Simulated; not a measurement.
Write the native input for the program that does the following.

```yaml
Task: single point
Functional: PBE
Potentials_or_basis: built-in PAW
Cutoff: "420 eV (not typed: the program's choice for these potentials)"
k_mesh: 11 × 11 × 7
Occupations: gaussian, width 0.026 eV
Spin: collinear spin, ferromagnetic start
Starting_moments: "[1.0, 2.0] μB"
```

Crystal: CoMo.

```xyz
2
Lattice="2.6949 0.0000 0.0000 -1.3475 2.3339 0.0000 0.0000 0.0000 4.1836" Properties=species:S:1:pos:R:3 pbc="T T T"
Mo    0.0000    1.5559    0.0000
Co    1.3475    0.7780    2.0918
```

The cell comes from a database or a generator and needn't be the stable form of this composition.

One way to write it, as run:

input.yaml

```yaml
crystal:
  lattice:
    - [2.6949279053, 0.0, 0.0]
    - [-1.3474639526, 2.3338760273, 0.0]
    - [0.0, 0.0, 4.183618]
  atoms:
    - { symbol: Mo, position: [0.3333333333, 0.6666666667, 0.0], spin: 1.0 }
    - { symbol: Co, position: [0.6666666667, 0.3333333333, 0.5], spin: 2.0 }
hamiltonian:
  xc: pbe
  pseudopotentials: { kind: paw }
magnetization:
  spin_polarized: true
kpoints:
  mp_grid: { grid: [11, 11, 7] }
scf:
  occupations: { method: gaussian, width: 0.026 }
output:
  forces: true
  stress: true
  eigenvalues: true
  write_density: true
  write_potential: true
  elf: true
  volumetric_format: npy
```

Potentials or basis: built-in PAW.

Run with:

```bash
$ dft run input.yaml --threads 2 --pin off --max-ram 5632MiB --backend cpu --events-out ev --progress --plain --runs-dir out
```

It gave:

* Pressure: 2.1 GPa
* Band gap on the k mesh: none (metal or under the smearing width)
* Net moment: 0.59 μB per cell
* Absolute moment: 0.77 μB per cell
* Site moments: Mo -0.04; Co +0.68 μB

It took 15 s on 2 threads of Intel(R) Xeon(R) Processor @ 2.50GHz (Skylake/Cascade Lake), on a shared host, peak memory 0.4 GiB.
